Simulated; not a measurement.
# TiMoC2: properties of a relaxed candidate

The task, for TiMoC2: see whether it has a gap, which orbitals make up the states near it and how charge is shared, tighten the relaxation, compute its phonons and get its elastic tensor.

Program: an electronic-structure code. Level of theory: DFT PBE, scalar-relativistic, plane waves, PAW. These are calculated values, not measurements.

## Step 1: The system as given

It takes space group R-3m (No. 166, trigonal). Conventional cell: a = 3.057 Å, b = 3.057 Å, c = 15.148 Å, α = 90.00°, β = 90.00°, γ = 120.00°. Ti (site symmetry -3m) is surrounded by 6 C at 2.16 Å. Mo (site symmetry -3m) has 6 C at 2.18 Å as nearest neighbours. C (site symmetry 3m) has 3 Ti at 2.16 Å and 3 Mo at 2.18 Å as nearest neighbours.

Structure file:

```cif
data_structure
_symmetry_space_group_name_H-M 'R-3m:H'
_symmetry_Int_Tables_number 166
_cell_length_a 3.0569
_cell_length_b 3.0569
_cell_length_c 15.1482
_cell_angle_alpha 90.000
_cell_angle_beta 90.000
_cell_angle_gamma 120.000
_cell_volume 122.59
loop_
_atom_site_label
_atom_site_type_symbol
_atom_site_symmetry_multiplicity
_atom_site_Wyckoff_symbol
_atom_site_fract_x
_atom_site_fract_y
_atom_site_fract_z
_atom_site_occupancy
Ti1 Ti 3 a 0.00000 0.00000 0.00000 1
Mo1 Mo 3 b 0.66667 0.33333 0.83333 1
C1 C 6 c 0.00000 0.00000 0.74884 1
```

At a tolerance of 0.05 Å it has space group R-3m (No. 166); it has 10.22 Å³/atom, an uncorrected energy of -0.44 eV/atom over the elements.

## Step 2: Static run: bands, density of states and charges

The input, input.yaml:

```yaml
crystal:
  lattice:
    - [1.5284690446, 0.882462016, 5.049414455]
    - [-1.5284690446, 0.882462016, 5.049414455]
    - [0.0, -1.764924027, 5.0494144559]
  atoms:
    - { symbol: Ti, position: [0.0, 0.0, 0.0] }
    - { symbol: Mo, position: [0.5, 0.5, 0.5] }
    - { symbol: C, position: [0.7488424203, 0.7488424203, 0.7488424203] }
    - { symbol: C, position: [0.2511575797, 0.2511575797, 0.2511575797] }
basis:
  ecutwfc: 420
kpoints:
  mp_grid: { grid: [18, 18, 18] }
  band_path:
    path:
      - [[0.0, 0.0, 0.0], [0.5, 0.5, 0.5], [0.81297141, 0.18702859, 0.5]]
      - [[0.5, -0.18702859, 0.18702859], [0.5, 0.0, 0.0], [0.0, 0.0, 0.0], [0.34351429, -0.34351429, 0.0]]
      - [[0.65648571, 0.0, 0.34351429], [0.5, 0.0, 0.5], [0.0, 0.0, 0.0]]
    npoints: 14
hamiltonian:
  xc: pbe
scf:
  occupations: { method: gaussian, width: 0.1 }
  n_extra_bands: 10
output:
  forces: true
  stress: true
  eigenvalues: true
  populations: true
  dos: { projected: true, de: 0.02, nscf_kmesh: { grid: [22, 22, 22] } }
  bader: true
```

Started as:

```bash
$ dft run input.yaml --threads 1 --pin off --max-ram 2560MiB --backend cpu --events-out ev --progress --plain --runs-dir out
```

The program printed:

```text
Warning: RAYON_NUM_THREADS=1 ignored (pool sized by the plan → 1); use --threads N
basis.fft_grid_basis auto: the FFT boxes are laid along the combinations [[1, 0, -1], [0, 1, -1], [0, 0, 1]] of the cell's own vectors, 3.057, 3.057 and 5.349 Å long. The dense box has 24×24×36 points. Along the cell's own vectors, as sized, it would have 36×36×36, 2.25 times as many. Of the 12 symmetry operations that the crystal satisfies within crystal.symmetry.tolerance (time reversal apart; of a slab, those that keep its plane) the dense box along the cell's own vectors carries 12, and the one as laid loses 8 of those. basis.fft_grid_basis: typed keeps the cell's own vectors: state it where this run's energies or levels are differenced outside the engine with another run's, or held beside a run that keeps those vectors.
scf.n_extra_bands = 10 over 17 filled bands (N_el = 34.0): the run solves 27 bands
Engine: dft, x86_64-unknown-linux-gnu
Pseudopotentials: kind: paw
Pseudopotential: Ti, paw, valence charge 12, recommended cutoff 420 eV (normal), Ti.paw
Pseudopotential: Mo, paw, valence charge 14, recommended cutoff 420 eV (normal), Mo.paw
Pseudopotential: C, paw, valence charge 4, recommended cutoff 420 eV (normal), C.paw
Functional definition: PBE
  parameter kappa = 0.804
  parameter beta = 0.06672455060314922
  exchange = pbe_x(kappa = kappa, mu = beta*pi^2/3)
  correlation = pbe_c(beta = beta)
Crystal: 4 atoms, lattice volume = 40.864 Å³
Basis set: ecut = 420 eV, 803 PW (Γ), FFT grids on a1−a3, a2−a3, a3, exchange–correlation on 48×48×72 points (8 copies of the dense FFT grid, shifted against one another)
Bands: 27, of which v1, the nominal top of the filled ones, is band 17 counted from 1 (16 counted from 0)
Symmetry: 12 space group operations
Space group: R-3m (ITA 166), of the structure as read, at distance tolerance 3.4e-5 Å
k-points: 580 of 5832
Non-local potential: Ti, projectors of the file, l = 0: 3, l = 1: 2, l = 2: 3, l = 3: 1
Non-local potential: Mo, projectors of the file, l = 0: 3, l = 1: 2, l = 2: 2, l = 3: 1
Non-local potential: C, projectors of the file, l = 0: 2, l = 1: 2, l = 2: 1
PAW form: soft (Blöchl's): semilocal exchange-correlation on the pseudo side does not see the compensation charge
PAW one-centre angular grid: Ti, 590 points (default); XC on 64 Gauss nodes
PAW one-centre angular grid: Mo, 590 points (default); XC on 64 Gauss nodes
PAW one-centre angular grid: C, 110 points (default); XC on 64 Gauss nodes
Initial density: superposition of atomic densities (neutral atoms: chi_scale 0, normalization atom), corrected by the library's trained network
Initial wavefunctions: pseudopotential atomic-orbital guess
Functional: x = pbe(κ = 0.804, μ = 0.2195149727645171), c = pbe(β = 0.06672455060314922)
SCF iter   1: F=—  HF=-7959.329268 eV  |F-HF|=—  |Δ(HF+E_count)|=         —  Δρ=8.37e-3  dr2=4.18e-2  ethr=1.77e-3  ⟨swp⟩=5.1  Hψ=68427  notcnv=0  defer=123
preconditioner: auto → Kerker (q_TF=auto, 2.646 Å⁻¹)  [metal: Δε(μ)=0.005 eV  Ē_g=9.503 eV  σ=0.100 eV  W_gap=0.03  n_scr=16 (ndim 8)  ℏωp=24.6 eV  f_vac=0.000  D(μ)=1.22/eV (n_scr^D=2)]
SCF iter   2: F=—  HF=-7959.325538 eV  |F-HF|=—  |Δ(HF+E_count)|=   3.73e-3  Δρ=4.59e-3  dr2=1.42e-2  ethr=1.23e-4  ⟨swp⟩=1.0  Hψ=20300  notcnv=0  defer=152
SCF iter   3: F=—  HF=-7959.323842 eV  |F-HF|=—  |Δ(HF+E_count)|=   1.70e-3  Δρ=4.79e-4  dr2=1.04e-4  ethr=4.19e-5  ⟨swp⟩=1.2  Hψ=14997  notcnv=0  defer=152
SCF iter   4: F=—  HF=-7959.323827 eV  |F-HF|=—  |Δ(HF+E_count)|=   1.49e-5  Δρ=1.03e-4  dr2=7.66e-6  ethr=3.05e-7  ⟨swp⟩=2.1  Hψ=21586  notcnv=0  defer=152
SCF iter   5: F=—  HF=-7959.323809 eV  |F-HF|=—  |Δ(HF+E_count)|=   1.75e-5  Δρ=2.03e-5  dr2=7.68e-8  ethr=2.25e-8  ⟨swp⟩=1.2  Hψ=14995  notcnv=0  defer=152
SCF iter   6: F=-7959.323809 eV  HF=-7959.323809 eV  |F-HF|=3.03e-9  |Δ(HF+E_count)|=   1.92e-8  Δρ=4.22e-6  dr2=7.60e-9  ethr=2.26e-10  ⟨swp⟩=5.7  Hψ=58905  notcnv=0
SCF 1 converged in 6 iterations: F = -7959.323809 eV  dr2 = 7.60e-9
NSCF: frozen V_eff on 101 k-points
NSCF: frozen V_eff on 1024 k-points
SCF converged after 6 iterations
Free energy (F): -7959.323809 eV
Harris-Foulkes:  -7959.323809 eV  (|F-HF|=3.03e-9)
Internal energy: -7959.317717 eV  (E = F + TS)
E sigma→0 (E₀):  -7959.320763 eV
Entropy (-TS):   -0.006092 eV (-1.523 meV/atom)
Fermi energy:    17.898416 eV
--- Per-component energies (eV) ---
  E_band       = -145.885575
  E_kinetic    = 892.950992
  E_local      = -1620.337540  (includes V_loc(G=0)·N_el)
  E_nonlocal   = 200.020017
  E_hartree    = 590.083308
  E_xc         = -379.993173
  E_vxc        = -474.132015  (∫ρ·V_xc dr)
  E_paw        = -4444.807070  (= ΣΔE_a)
  E_vpaw       = -324.554441  (= ΣTr[D̂ρ^β])
  E_aug_tail   = 0.000204  (compensation charges beyond the density's cutoff)
  E_ewald      = -3197.234455
  E_smearing   = -0.006092  (= −TS)
  E_closure    = -0.000000  (closes the sum)
  Σ components = -7959.323809   (vs F -7959.323809, Δ=0.00e0)
--- Forces (eV/Å), atoms counted from 1 ---
  atom   1  Ti    -0.00000000     0.00000000     0.00000000
  atom   2  Mo     0.00000000     0.00000000     0.00000000
  atom   3  C      0.00000000     0.00000000     0.00495794
  atom   4  C     -0.00000000    -0.00000000    -0.00495794
  max |Σ_I F_I| component: 8.67e-19 eV/Å
--- Stress (GPa, compression-positive) ---
       -0.025407       0.000000      -0.000000
        0.000000      -0.025407      -0.000000
       -0.000000      -0.000000      -0.043155
  P = ⅓ Tr σ = -0.0313 GPa (-0.313 kbar)
--- Band table (eV; the first three rows and the last of 580) ---
  k-point 0: bands = ["-43.9939", "-39.3683", "-18.1153", "-17.8661", "-17.8661", "-15.7183", "-15.4389", "-15.4389", "4.2447", "7.9085", "10.3885", "13.0268", "13.0268", "16.5981", "16.5981", "16.6752", "18.1415", "18.1415", "18.1704", "18.2720", "18.2720", "19.6580", "19.6580", "20.9491", "24.7343", "25.6920", "25.6920"]
  k-point 1: bands = ["-43.9920", "-39.3668", "-18.1113", "-17.8834", "-17.8700", "-15.7173", "-15.4509", "-15.4416", "4.3143", "7.8500", "10.4748", "13.0492", "13.0683", "16.3999", "16.4827", "16.6596", "17.0823", "17.8849", "18.3760", "18.7259", "19.3034", "19.6413", "19.6519", "20.9025", "24.7784", "25.6115", "25.6849"]
  k-point 2: bands = ["-43.9865", "-39.3625", "-18.0998", "-17.9331", "-17.8812", "-15.7143", "-15.4853", "-15.4492", "4.5178", "7.6988", "10.7124", "13.0997", "13.1861", "15.7532", "16.1816", "16.1993", "16.7130", "17.8279", "18.6889", "19.2569", "19.5161", "19.7093", "20.4775", "20.7941", "24.5473", "25.3973", "26.0224"]
  k-point 579: bands = ["-43.9937", "-39.3688", "-18.0852", "-17.8658", "-17.8658", "-15.7610", "-15.4394", "-15.4394", "5.4083", "5.8435", "12.9079", "13.7027", "13.7027", "13.9515", "15.1850", "15.1850", "17.2654", "17.2654", "18.8341", "18.8341", "19.2896", "19.4667", "22.6991", "22.6991", "23.0086", "23.0086", "27.6719"]
--- Löwdin populations: 4 sites ---
  site symbol       q [e]
     0     Ti     11.1533
     1     Mo     13.3030
     2      C      4.7221
     3      C      4.7221
  spilling = 0.002930 (of n_electrons = 34.000000)
--- Bader charges: 4 sites ---
  site symbol  charge [e]  shift [e]
     0     Ti      1.7015     0.0007
     1     Mo      1.4420     0.0006
     2      C     -1.5717     0.0006
     3      C     -1.5718     0.0006
  estimated error of the sums over rays = 8.6e-4 e
```

Wall time 3.1 min (1 thread of Intel Xeon at 2.50GHz (Skylake/Cascade Lake), shared host); peak memory 0.97 GiB.

Per atom:

```
atom  Löwdin electrons  Bader charge (e)  Bader volume (Å³)
 Ti1             11.15             +1.70                7.9
 Mo2             13.30             +1.44               11.2
  C3              4.72             -1.57               10.9
  C4              4.72             -1.57               10.9
```

bands.tsv at the labelled points (eV, zero at the Fermi level; the bands nearest the Fermi level):

```
point  band 14  band 15  band 16  band 17  band 18  band 19  band 20  band 21
    Γ    -1.30    -1.30    -1.22     0.24     0.24     0.27     0.37     0.37
    T    -3.95    -2.71    -2.71    -0.63    -0.63     0.94     0.94     1.39
   H2    -4.37    -3.93    -3.63     0.45     0.73     1.37     1.98     2.74
   H0    -4.37    -3.93    -3.63     0.45     0.73     1.37     1.98     2.74
    L    -4.09    -3.79    -2.88    -0.64     0.37     1.43     2.44     2.59
    Γ    -1.30    -1.30    -1.22     0.24     0.24     0.27     0.37     0.37
   S0    -4.28    -4.08    -3.62     0.46     1.07     1.19     1.92     2.68
   S2    -4.28    -4.08    -3.62     0.46     1.07     1.19     1.92     2.68
    F    -4.32    -3.65    -1.22    -1.12     1.26     1.59     1.61     2.39
    Γ    -1.30    -1.30    -1.22     0.24     0.24     0.27     0.37     0.37
```

States per cell in windows of 1 eV, from dos.tsv and pdos.tsv (zero at the Fermi level):

| from | to | total | Ti 3d | Mo 4d | C 2p |
| --- | --- | --- | --- | --- | --- |
| -8 | -7 | 0.14 | 0.02 | 0.04 | 0.06 |
| -7 | -6 | 1.27 | 0.11 | 0.41 | 0.58 |
| -6 | -5 | 1.77 | 0.16 | 0.52 | 0.90 |
| -5 | -4 | 4.69 | 0.64 | 1.59 | 2.24 |
| -4 | -3 | 2.49 | 0.74 | 0.54 | 1.11 |
| -3 | -2 | 1.37 | 0.38 | 0.27 | 0.68 |
| -2 | -1 | 0.81 | 0.17 | 0.28 | 0.35 |
| -1 | 0 | 1.46 | 0.29 | 0.69 | 0.43 |
| 0 | 1 | 1.94 | 0.71 | 0.81 | 0.36 |
| 1 | 2 | 3.73 | 1.67 | 1.48 | 0.46 |
| 2 | 3 | 4.72 | 2.47 | 1.03 | 1.05 |
| 3 | 4 | 1.38 | 0.58 | 0.25 | 0.44 |
| 4 | 5 | 1.58 | 0.56 | 0.29 | 0.44 |
| 5 | 6 | 1.94 | 0.58 | 0.38 | 0.54 |

Below -8 eV lie 20 or so more states.

(Continued in part 2 of 3.)
